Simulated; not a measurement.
# B₂F₄H₂S₂: a spread of methods and bases

How do the results and run time of B₂F₄H₂S₂ respond when the settings are drawn wide?

Method: the settings change from run to run; program: unnamed code, Gaussian basis.

## 1. The relaxed structure

An earlier PBE0-D4 in a triple-zeta def2 set relaxation fixed the geometry.

SMILES `F[B-]1(F)[SH+][B-](F)(F)[SH+]1`, 10 atoms, charge 0, spin multiplicity 1.

Atoms are counted from 1 here; the program's logs count them from 0.

Bond lengths: F1–B2 1.344 Å, B2–F3 1.344 Å, B2–S4 2.024 Å, B2–S8 2.024 Å, S4–B5 2.024 Å, S4–H9 1.344 Å, B5–F6 1.344 Å, B5–F7 1.344 Å, B5–S8 2.024 Å, S8–H10 1.344 Å. Angles: F1–B2–F3 117.8°, F1–B2–S4 110.2°, F1–B2–S8 110.0°, F3–B2–S4 110.0°, F3–B2–S8 110.2°, S4–B2–S8 96.6°, B2–S4–B5 83.4°, B2–S4–H9 95.1°, B5–S4–H9 95.1°, S4–B5–F6 110.2°, S4–B5–F7 110.0°, S4–B5–S8 96.6°, F6–B5–F7 117.8°, F6–B5–S8 110.0°, F7–B5–S8 110.2°, B2–S8–B5 83.4°, B2–S8–H10 95.1°, B5–S8–H10 95.1°.

## 2. r2SCAN/STO-3G

Set apart from the defaults: coordinates scaled by 0.96, finite nuclei, rVV10 dispersion.

Input file in.yaml:

```yaml
crystal:
  periodic: [false, false, false]
  atoms:
    - {symbol: F, position_ang: [1.014735, -1.087332, 1.695083]}
    - {symbol: B, position_ang: [0.449329, -1.095249, 0.535487]}
    - {symbol: F, position_ang: [0.339341, -2.227383, -0.073268]}
    - {symbol: S, position_ang: [-1.282863, -0.220080, 0.627047]}
    - {symbol: B, position_ang: [-0.433926, 1.085170, -0.535015]}
    - {symbol: F, position_ang: [-0.324294, 2.218164, 0.072213]}
    - {symbol: F, position_ang: [-0.998672, 1.075644, -1.694923]}
    - {symbol: S, position_ang: [1.298670, 0.210886, -0.625134]}
    - {symbol: H, position_ang: [-1.030288, 0.418416, 1.719147]}
    - {symbol: H, position_ang: [1.047552, -0.427290, -1.717758]}
basis:
  gaussian: {orbitals: STO-3G, nuclear_model: gaussian}
hamiltonian: {xc: {name: r2SCAN}, dispersion: rvv10}
output: {forces: true}
```

The run is started by

```console
$ dft run in.yaml --threads 4 --pin off --events-out ev --progress --plain --max-ram 11315MiB
```

The program printed:

```text
Functional definition: r2SCAN+rVV10
  name "r2SCAN+rVV10"
  cite "Furness, Kaplan, Ning, Perdew & Sun, J. Phys. Chem. Lett. 11, 8208 (2020) doi:10.1021/acs.jpclett.0c02405"
  cite "Furness, Kaplan, Ning, Perdew & Sun, J. Phys. Chem. Lett. 11, 9248 (2020) doi:10.1021/acs.jpclett.0c03077"
  cite "Vydrov & Van Voorhis, J. Chem. Phys. 133, 244103 (2010) doi:10.1063/1.3521275"
  cite "Sabatini, Gorni & de Gironcoli, Phys. Rev. B 87, 041108(R) (2013) doi:10.1103/PhysRevB.87.041108"
  cite "Ning et al., Phys. Rev. B 106, 075422 (2022) doi:10.1103/PhysRevB.106.075422"
  parent "r2scan"
  parameter k0 = 0.174
  parameter k1 = 0.065
  parameter a1 = 4.9479
  exchange = r2scan_x(k0 = k0, k1 = k1, a1 = a1)
  correlation = r2scan_c + rvv10(11.95, 0.0093)
670 factors; integrals over basis functions are off by at most 4.0e-5 eV
mean field evaluation 1: about -33507.1372 eV, gradient 2.2e1 eV
mean field evaluation 2: about -33505.9386 eV, gradient 3.2e1 eV
mean field evaluation 4: about -33508.7365 eV, gradient 5.9e-1 eV
mean field evaluation 8: about -33508.6201 eV, gradient 2.3e-3 eV
mean field -33508.62008169 eV, -1231.4190750435 hartree, gradient 2.6e-5 eV, S^2 0.000000; 0 other end points of the search recorded, 0 dependent functions left out
the calculation of the forces begins
reference -33508.62008629 eV, -1231.4190752127 hartree; 40, 40 occupied and 10, 10 virtual orbitals, 670 factors
Total energy: -33508.62008629 eV, -1231.4190752127 hartree
Atom 0 at     1.014735    -1.087332     1.695083 Å, force     1.640990     0.062708     3.510545 eV/Å
Atom 1 at     0.449329    -1.095249     0.535487 Å, force    -0.139769     0.348709    -0.169598 eV/Å
Atom 2 at     0.339341    -2.227383    -0.073268 Å, force    -0.304964    -3.370477    -1.888514 eV/Å
Atom 3 at    -1.282863    -0.220080     0.627047 Å, force    -3.396820    -1.698409    -0.656317 eV/Å
Atom 4 at    -0.433926     1.085170    -0.535015 Å, force     0.141771    -0.346398     0.171653 eV/Å
Atom 5 at    -0.324294     2.218164     0.072213 Å, force     0.300210     3.372611     1.885353 eV/Å
Atom 6 at    -0.998672     1.075644    -1.694923 Å, force    -1.642386    -0.068718    -3.509520 eV/Å
Atom 7 at     1.298670     0.210886    -0.625134 Å, force     3.397443     1.699049     0.657457 eV/Å
Atom 8 at    -1.030288     0.418416     1.719147 Å, force     0.450209     1.272324     2.220040 eV/Å
Atom 9 at     1.047552    -0.427290    -1.717758 Å, force    -0.446685    -1.271398    -2.221099 eV/Å
Dipole moment:     0.000108     0.000135     0.000232 e Å
```

Run time: 2.7 s. Hardware: 4 threads of Arm Neoverse V2, shared host.

Largest force 3.876 eV/Å, dipole 0.00 D.

## 3. B3LYP/cc-pVTZ

Options: high accuracy.

Input file in.yaml:

```yaml
crystal:
  periodic: [false, false, false]
  atoms:
    - {symbol: F, position_ang: [1.057015, -1.132638, 1.765712]}
    - {symbol: B, position_ang: [0.468051, -1.140884, 0.557798]}
    - {symbol: F, position_ang: [0.353480, -2.320191, -0.076320]}
    - {symbol: S, position_ang: [-1.336315, -0.229250, 0.653173]}
    - {symbol: B, position_ang: [-0.452006, 1.130385, -0.557307]}
    - {symbol: F, position_ang: [-0.337806, 2.310588, 0.075222]}
    - {symbol: F, position_ang: [-1.040283, 1.120463, -1.765545]}
    - {symbol: S, position_ang: [1.352782, 0.219673, -0.651181]}
    - {symbol: H, position_ang: [-1.073217, 0.435850, 1.790779]}
    - {symbol: H, position_ang: [1.091200, -0.445094, -1.789332]}
basis:
  gaussian: {orbitals: cc-pVTZ}
hamiltonian: {xc: {name: B3LYP}}
accuracy: high
```

Launched as before.

The program printed:

```text
Functional definition: B3LYP
  name "B3LYP"
  cite "Stephens, Devlin, Chabalowski & Frisch, J. Phys. Chem. 98, 11623 (1994) doi:10.1021/j100096a001"
  cite "Becke, Phys. Rev. A 38, 3098 (1988) doi:10.1103/PhysRevA.38.3098"
  cite "Lee, Yang & Parr, Phys. Rev. B 37, 785 (1988) doi:10.1103/PhysRevB.37.785"
  cite "Vosko, Wilk & Nusair, Can. J. Phys. 58, 1200 (1980) doi:10.1139/p80-159"
  parameter a0 = 0.2
  parameter ax = 0.72
  parameter ac = 0.81
  exchange = (1 - a0 - ax)*slater_x + ax*b88_x + a0*exact_x
  correlation = (1 - ac)*vwn_rpa_c + ac*lyp_c
4886 factors; integrals over basis functions are off by at most 6.2e-9 eV
mean field evaluation 1: about -33932.9992 eV, gradient 6.0e1 eV
mean field evaluation 2: about -33926.7510 eV, gradient 9.3e1 eV
mean field evaluation 4: about -33937.7241 eV, gradient 1.6e0 eV
mean field evaluation 8: about -33937.9647 eV, gradient 4.6e-1 eV
mean field evaluation 16: about -33937.9652 eV, gradient 4.2e-5 eV
mean field -33937.96519365 eV, -1247.1972168876 hartree, gradient 2.0e-8 eV, S^2 0.000000; 0 other end points of the search recorded, 0 dependent functions left out
reference -33937.96523744 eV, -1247.1972184968 hartree; 40, 40 occupied and 236, 236 virtual orbitals, 4886 factors
Total energy: -33937.96523744 eV, -1247.1972184968 hartree
```

It took 23 s on 4 threads of Arm Neoverse V2, shared host; peak memory 2.5 GiB.

## 4. HF/cc-pVTZ-DK

This run has a point charge of 0.50 e beside it.

in.yaml, as its differences from that of step 3:

```diff
@@ -14,4 +14,3 @@
 basis:
-  gaussian: {orbitals: cc-pVTZ}
-hamiltonian: {xc: {name: B3LYP}}
-accuracy: high
+  gaussian: {orbitals: cc-pVTZ-DK, point_charges: [{charge: 0.50, position_ang: [5.718, -0.678, -0.776]}]}
+hamiltonian: {xc: {name: HF}}
```

The command is unchanged.

The program printed:

```text
Functional definition: HF
  name "HF"
  cite "Fock, Z. Phys. 61, 126 (1930) doi:10.1007/BF01340294"
  parent pbe
  exchange = exact_x
  correlation = 0
2120 factors; their error is unknown
mean field evaluation 1: about -33910.1718 eV, gradient 4.9e1 eV
mean field evaluation 2: about -33913.5575 eV, gradient 3.1e1 eV
mean field evaluation 4: about -33914.8769 eV, gradient 8.1e-1 eV
mean field evaluation 8: about -33915.1978 eV, gradient 5.4e-1 eV
mean field -33915.19805387 eV, -1246.3605399329 hartree, gradient 2.0e-5 eV, S^2 0.000000; 0 other end points of the search recorded, 0 dependent functions left out
reference -33915.19805387 eV, -1246.3605399329 hartree; 40, 40 occupied and 236, 236 virtual orbitals, 2120 factors
Total energy: -33915.19805387 eV, -1246.3605399329 hartree
Relativity: scalar
```

Run time: 2.5 s. Hardware: 4 threads of Arm Neoverse V2, shared host; peak memory 0.77 GiB.

## 5. B97M-V/def2-SVP

Options: high accuracy, the search for lower states set to light.

in.yaml, as its differences from that of step 4:

```diff
@@ -14,3 +14,6 @@
 basis:
-  gaussian: {orbitals: cc-pVTZ-DK, point_charges: [{charge: 0.50, position_ang: [5.718, -0.678, -0.776]}]}
-hamiltonian: {xc: {name: HF}}
+  gaussian: {orbitals: def2-SVP}
+hamiltonian: {xc: {name: B97M-V}}
+accuracy: high
+scf: {lower_state_search: light}
+output: {forces: true}
```

The command is unchanged.

The program printed:

```text
Functional definition: B97M-V
  name "B97M-V"
  cite "Mardirossian & Head-Gordon, J. Chem. Phys. 142, 074111 (2015) doi:10.1063/1.4907719"
  cite "Becke, J. Chem. Phys. 107, 8554 (1997) doi:10.1063/1.475007"
  cite "Vydrov & Van Voorhis, J. Chem. Phys. 133, 244103 (2010) doi:10.1063/1.3521275"
  # Of w^i u^j: cxij and so on, Table III.
  parameter cx00 = 1.000
  parameter cx01 = 1.308
  parameter cx02 = 1.901
  parameter cx10 = 0.416
  parameter cx11 = 3.070
  parameter css00 = 1.000
  parameter css02 = -1.855
  parameter css10 = -5.668
  parameter css32 = -20.497
  parameter css42 = -20.364
  parameter cos00 = 1.000
  parameter cos01 = 1.573
  parameter cos03 = -6.298
  parameter cos10 = 2.535
  parameter cos32 = -6.427
  parameter b = 6.0
  parameter c = 0.01
  gx(w, u) = cx00 + cx01*u + cx02*u^2 + (cx10 + cx11*u)*w
  gss(w, u) = css00 + css02*u^2 + css10*w + (css32*w^3 + css42*w^4)*u^2
  gos(w, u) = cos00 + cos01*u + cos03*u^3 + cos10*w + cos32*w^3*u^2
  exchange = spin_sum(e_x_unif_s*gx(b97_w, b97_u_x))
  correlation = spin_sum(e_c_pw_mod_same_spin*gss(b97_w, b97_u_same))
      + integral(e_c_pw_mod_opposite_spin*gos(b97_w_opposite, b97_u_opposite)) + vv10(b, c)
2893 factors; integrals over basis functions are off by at most 5.5e-9 eV
mean field evaluation 1: about -33902.0136 eV, gradient 5.1e1 eV
mean field evaluation 2: about -33896.0899 eV, gradient 8.0e1 eV
mean field evaluation 4: about -33905.9307 eV, gradient 1.6e0 eV
mean field evaluation 8: about -33905.9306 eV, gradient 8.1e-2 eV
mean field evaluation 16: about -33905.9306 eV, gradient 4.2e-6 eV
mean field -33905.93061605 eV, -1246.0199678748 hartree, gradient 5.9e-8 eV, S^2 0.000000; 0 other end points of the search recorded, 0 dependent functions left out
the calculation of the forces begins
reference -33905.93062145 eV, -1246.0199680730 hartree; 40, 40 occupied and 90, 90 virtual orbitals, 2893 factors
Total energy: -33905.93062145 eV, -1246.0199680730 hartree
Atom 0 at     1.057015    -1.132638     1.765712 Å, force    -0.082269     0.035518    -0.109336 eV/Å
Atom 1 at     0.468051    -1.140884     0.557798 Å, force     0.055791    -0.132046     0.064608 eV/Å
Atom 2 at     0.353480    -2.320191    -0.076320 Å, force     0.008851     0.138760     0.025003 eV/Å
Atom 3 at    -1.336315    -0.229250     0.653173 Å, force    -0.033137    -0.019619    -0.012446 eV/Å
Atom 4 at    -0.452006     1.130385    -0.557307 Å, force    -0.051847     0.133420    -0.065759 eV/Å
Atom 5 at    -0.337806     2.310588     0.075222 Å, force    -0.011507    -0.139005    -0.023727 eV/Å
Atom 6 at    -1.040283     1.120463    -1.765545 Å, force     0.079790    -0.036229     0.110930 eV/Å
Atom 7 at     1.352782     0.219673    -0.651181 Å, force     0.033977     0.019039     0.010755 eV/Å
Atom 8 at    -1.073217     0.435850     1.790779 Å, force     0.000442     0.033626     0.068137 eV/Å
Atom 9 at     1.091200    -0.445094    -1.789332 Å, force    -0.000091    -0.033465    -0.068165 eV/Å
Dipole moment:     0.000075     0.000225     0.000453 e Å
```

It took 40 s on 4 threads of Arm Neoverse V2, shared host; peak memory 0.8 GiB.

Largest force 0.158 eV/Å, dipole 0.00 D.

## 6. CAM-B3LYP/6-31G*

This run has a grid of angular degree 47.

in.yaml, as its differences from that of step 5:

```diff
@@ -14,6 +14,3 @@
 basis:
-  gaussian: {orbitals: def2-SVP}
-hamiltonian: {xc: {name: B97M-V}}
-accuracy: high
-scf: {lower_state_search: light}
-output: {forces: true}
+  gaussian: {orbitals: "6-31G*", final_grid: {core_spheres: 20, valence_spheres: 16, degree: 47}}
+hamiltonian: {xc: {name: CAM-B3LYP}}
```

Launched as before.

The program printed:

```text
Functional definition: CAM-B3LYP
  name "CAM-B3LYP"
  cite "Yanai, Tew & Handy, Chem. Phys. Lett. 393, 51 (2004) doi:10.1016/j.cplett.2004.06.011"
  cite "Iikura, Tsuneda, Yanai & Hirao, J. Chem. Phys. 115, 3540 (2001) doi:10.1063/1.1383587"
  cite "Becke, Phys. Rev. A 38, 3098 (1988) doi:10.1103/PhysRevA.38.3098"
  cite "Lee, Yang & Parr, Phys. Rev. B 37, 785 (1988) doi:10.1103/PhysRevB.37.785"
  cite "Vosko, Wilk & Nusair, Can. J. Phys. 58, 1200 (1980) doi:10.1139/p80-159"
  parameter alpha = 0.19
  parameter beta = 0.46
  parameter omega = 0.33/bohr
  parameter ac = 0.81
  # Exact exchange under (alpha + beta erf(omega r))/r, Becke's under what is left of 1/r.
  exchange = (1 - alpha - beta)*b88_x + beta*b88_x_sr(omega) + alpha*exact_x + beta*exact_x_lr(omega)
  correlation = (1 - ac)*vwn5_c + ac*lyp_c
1308 factors; their error is unknown
325 factors; integrals over basis functions are off by at most 4.0e-6 eV
mean field evaluation 1: about -33922.3035 eV, gradient 5.2e1 eV
mean field evaluation 2: about -33920.9094 eV, gradient 6.5e1 eV
mean field evaluation 4: about -33926.6360 eV, gradient 1.0e0 eV
mean field evaluation 8: about -33926.6994 eV, gradient 2.5e-2 eV
mean field -33926.69942366 eV, -1246.7832074767 hartree, gradient 1.3e-5 eV, S^2 0.000000; 0 other end points of the search recorded, 0 dependent functions left out
reference -33926.69953006 eV, -1246.7832113869 hartree; 40, 40 occupied and 92, 92 virtual orbitals, 1308 factors
Total energy: -33926.69953006 eV, -1246.7832113869 hartree
```

Wall time 2.6 s (4 threads of Arm Neoverse V2, shared host); peak memory 0.37 GiB.

## 7. wB97/def2-SVPD

Options: atoms shaken by 0.08 Å.

Input file in.yaml:

```yaml
crystal:
  periodic: [false, false, false]
  atoms:
    - {symbol: F, position_ang: [0.991950, -1.025794, 1.909410]}
    - {symbol: B, position_ang: [0.457830, -1.069380, 0.429134]}
    - {symbol: F, position_ang: [0.336217, -2.332570, -0.017084]}
    - {symbol: S, position_ang: [-1.302942, -0.224007, 0.535261]}
    - {symbol: B, position_ang: [-0.530217, 1.198930, -0.512605]}
    - {symbol: F, position_ang: [-0.293205, 2.409831, 0.202585]}
    - {symbol: F, position_ang: [-1.069519, 1.136613, -1.793171]}
    - {symbol: S, position_ang: [1.428597, 0.172483, -0.641146]}
    - {symbol: H, position_ang: [-0.980578, 0.401506, 1.704417]}
    - {symbol: H, position_ang: [1.132447, -0.452172, -1.749960]}
basis:
  gaussian: {orbitals: def2-SVPD}
hamiltonian: {xc: {name: wB97}}
output: {forces: true}
```

Same command.

The program printed:

```text
Functional definition: wB97
  name "wB97"
  cite "Chai & Head-Gordon, J. Chem. Phys. 128, 084106 (2008) doi:10.1063/1.2834918"
  cite "Becke, J. Chem. Phys. 107, 8554 (1997) doi:10.1063/1.475007"
  parameter omega = 0.4/bohr
  parameter cx1 = 1.13116
  parameter cx2 = -2.74915
  parameter cx3 = 12.0900
  parameter cx4 = -5.71642
  parameter css1 = -2.55352
  parameter css2 = 11.8926
  parameter css3 = -26.9452
  parameter css4 = 17.0927
  parameter cos1 = 3.99051
  parameter cos2 = -17.0066
  parameter cos3 = 1.07292
  parameter cos4 = 8.88211
  # The coefficients of nought are those of the uniform gas.
  exchange = spin_sum(e_x_unif_sr(omega)*poly(b97_u_x, 1, cx1, cx2, cx3, cx4)) + exact_x_lr(omega)
  correlation = spin_sum(e_c_pw_same_spin*poly(b97_u_same, 1, css1, css2, css3, css4))
      + integral(e_c_pw_opposite_spin*poly(b97_u_opposite, 1, cos1, cos2, cos3, cos4))
1726 factors; their error is unknown
802 factors; integrals over basis functions are off by at most 3.4e-5 eV
mean field evaluation 1: about -33907.0642 eV, gradient 5.9e1 eV
mean field evaluation 2: about -33906.4448 eV, gradient 7.0e1 eV
mean field evaluation 4: about -33913.3857 eV, gradient 2.5e0 eV
mean field evaluation 8: about -33913.3983 eV, gradient 3.6e-2 eV
mean field evaluation 16: about -33913.3492 eV, gradient 1.1e-4 eV
mean field -33913.34915744 eV, -1246.2925942422 hartree, gradient 1.7e-5 eV, S^2 0.000000; 0 other end points of the search recorded, 0 dependent functions left out
the calculation of the forces begins
reference -33913.34913990 eV, -1246.2925935976 hartree; 40, 40 occupied and 162, 162 virtual orbitals, 1726 factors
Total energy: -33913.34913990 eV, -1246.2925935976 hartree
Atom 0 at     0.991950    -1.025794     1.909410 Å, force    -1.080015     0.139985    -3.233783 eV/Å
Atom 1 at     0.457830    -1.069380     0.429134 Å, force     1.174675    -0.475763     3.818253 eV/Å
Atom 2 at     0.336217    -2.332570    -0.017084 Å, force     0.197876    -0.263516    -0.418528 eV/Å
Atom 3 at    -1.302942    -0.224007     0.535261 Å, force    -0.437644     0.776830     0.994795 eV/Å
Atom 4 at    -0.530217     1.198930    -0.512605 Å, force     0.722321     0.936545    -0.288710 eV/Å
Atom 5 at    -0.293205     2.409831     0.202585 Å, force    -0.622380    -2.009624    -1.484104 eV/Å
Atom 6 at    -1.069519     1.136613    -1.793171 Å, force     0.653469     0.654286     1.194499 eV/Å
Atom 7 at     1.428597     0.172483    -0.641146 Å, force    -0.115712     1.090194     0.803725 eV/Å
Atom 8 at    -0.980578     0.401506     1.704417 Å, force    -0.282428    -0.354720    -0.238565 eV/Å
Atom 9 at     1.132447    -0.452172    -1.749960 Å, force    -0.210162    -0.494219    -1.147583 eV/Å
Dipole moment:    -0.222647     0.102112    -0.285194 e Å
```

Run time: 9.5 s. Hardware: 4 threads of Arm Neoverse V2, shared host; peak memory 0.65 GiB.

Largest force 4.023 eV/Å, dipole 1.81 D.

## 8. revPBE0/def2-TZVPD

Set apart from the defaults: D3(BJ) dispersion.

Input file in.yaml:

```yaml
crystal:
  periodic: [false, false, false]
  atoms:
    - {symbol: F, position_ang: [1.057015, -1.132638, 1.765712]}
    - {symbol: B, position_ang: [0.468051, -1.140884, 0.557798]}
    - {symbol: F, position_ang: [0.353480, -2.320191, -0.076320]}
    - {symbol: S, position_ang: [-1.336315, -0.229250, 0.653173]}
    - {symbol: B, position_ang: [-0.452006, 1.130385, -0.557307]}
    - {symbol: F, position_ang: [-0.337806, 2.310588, 0.075222]}
    - {symbol: F, position_ang: [-1.040283, 1.120463, -1.765545]}
    - {symbol: S, position_ang: [1.352782, 0.219673, -0.651181]}
    - {symbol: H, position_ang: [-1.073217, 0.435850, 1.790779]}
    - {symbol: H, position_ang: [1.091200, -0.445094, -1.789332]}
basis:
  gaussian: {orbitals: def2-TZVPD}
hamiltonian: {xc: {name: revPBE0}, dispersion: d3bj}
output: {forces: true}
```

Same command.

The program printed:

```text
Functional definition: revPBE0
  name "revPBE0"
  cite "Zhang & Yang, Phys. Rev. Lett. 80, 890 (1998) doi:10.1103/PhysRevLett.80.890"
  cite "Adamo & Barone, J. Chem. Phys. 110, 6158 (1999) doi:10.1063/1.478522"
  cite "Perdew, Burke & Ernzerhof, Phys. Rev. Lett. 77, 3865 (1996) doi:10.1103/PhysRevLett.77.3865"
  parameter a = 0.25
  parameter kappa = 1.245
  parameter beta = 0.06672455060314922
  exchange = (1 - a)*pbe_x(kappa = kappa, mu = beta*pi^2/3) + a*exact_x
  correlation = pbe_c(beta = beta)
1850 factors; their error is unknown
mean field evaluation 1: about -33923.3659 eV, gradient 5.6e1 eV
mean field evaluation 2: about -33918.9840 eV, gradient 8.1e1 eV
mean field evaluation 4: about -33927.7210 eV, gradient 1.7e0 eV
mean field evaluation 8: about -33927.8132 eV, gradient 2.5e-2 eV
mean field -33927.81321971 eV, -1246.8241387264 hartree, gradient 3.6e-5 eV, S^2 0.000000; 0 other end points of the search recorded, 0 dependent functions left out
the calculation of the forces begins
reference -33927.81329318 eV, -1246.8241414264 hartree; 40, 40 occupied and 304, 304 virtual orbitals, 1850 factors
Total energy: -33928.45475786 eV, -1246.8477148189 hartree
Atom 0 at     1.057015    -1.132638     1.765712 Å, force     0.087623     0.002500     0.179733 eV/Å
Atom 1 at     0.468051    -1.140884     0.557798 Å, force    -0.026433     0.071090    -0.034810 eV/Å
Atom 2 at     0.353480    -2.320191    -0.076320 Å, force    -0.020640    -0.175121    -0.094047 eV/Å
Atom 3 at    -1.336315    -0.229250     0.653173 Å, force    -0.084827    -0.009275     0.051272 eV/Å
Atom 4 at    -0.452006     1.130385    -0.557307 Å, force     0.030408    -0.069461     0.034164 eV/Å
Atom 5 at    -0.337806     2.310588     0.075222 Å, force     0.017831     0.174934     0.094996 eV/Å
Atom 6 at    -1.040283     1.120463    -1.765545 Å, force    -0.090089    -0.003544    -0.178269 eV/Å
Atom 7 at     1.352782     0.219673    -0.651181 Å, force     0.085746     0.008715    -0.052985 eV/Å
Atom 8 at    -1.073217     0.435850     1.790779 Å, force    -0.002563    -0.006895    -0.011914 eV/Å
Atom 9 at     1.091200    -0.445094    -1.789332 Å, force     0.002944     0.007057     0.011861 eV/Å
Dipole moment:     0.000044     0.000228     0.000482 e Å
```

It took 12 s on 4 threads of Arm Neoverse V2, shared host; peak memory 1.6 GiB.

Largest force 0.200 eV/Å, dipole 0.00 D.

(Continued in part 2 of 2.)
